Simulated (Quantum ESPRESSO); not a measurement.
# Si2Ru under changes of volume

One of the cells (15.292 Å³/atom); the others are scaled copies at fixed shape and fractional positions:

```
Ru Si
1.0
     0.00000    2.84129    2.84129
     2.84129    0.00000    2.84129
     2.84129    2.84129    0.00000
Ru Si
1 2
Direct
  0.00000 0.00000 0.00000
  0.75000 0.75000 0.75000
  0.25000 0.25000 0.25000
```

The cell comes from a database or a generator and needn't be the stable form of this composition.

| Item | Value |
| --- | --- |
| Program | Quantum ESPRESSO 7.5 |
| Functional | PBE |
| Potentials or basis | SSSP 1.3 efficiency PBE |
| Cutoff | 816 eV |
| Density cutoff | 5987 eV |
| k mesh | 8 × 8 × 8 |
| Occupations | fermi-dirac, width 0.05 eV |
| Spin | no spin polarisation |

```csv
volume (Å³/atom),energy over the lowest point (meV/atom),pressure (GPa)
14.374,27.61,11.2
14.680,10.56,6.7
14.986,1.64,2.7
15.292,0.00,-0.8
15.598,4.70,-3.8
15.903,14.56,-6.4
16.209,?,?
```

**Question.** What does the run at 16.209 Å³/atom give?

**Answer.** Energy over the lowest point 29.06 meV/atom; pressure -8.8 GPa.

Worked out: A Birch-Murnaghan fit of order 3 (a polynomial in V^(-2/3)) to the other rows has its minimum at 15.21 Å³/atom with B0 = V·E''(V) = 168 GPa and B' = 6.1. It gives 29.21 meV/atom at 16.209 Å³/atom, against the run's 29.06, and -dE/dV = -8.8 GPa, against -8.8.

Energies are extrapolated to zero smearing.

Run times: 7 timed runs behind this (PBE single point; inputs of 3 atoms) took 29 to 35 s of wall time each (median 33 s), on one thread of Arm Neoverse V1. Launch command: `OMP_NUM_THREADS=1 pw.x -in pw.in > pw.out`. The hosts were shared, so the times are rough.
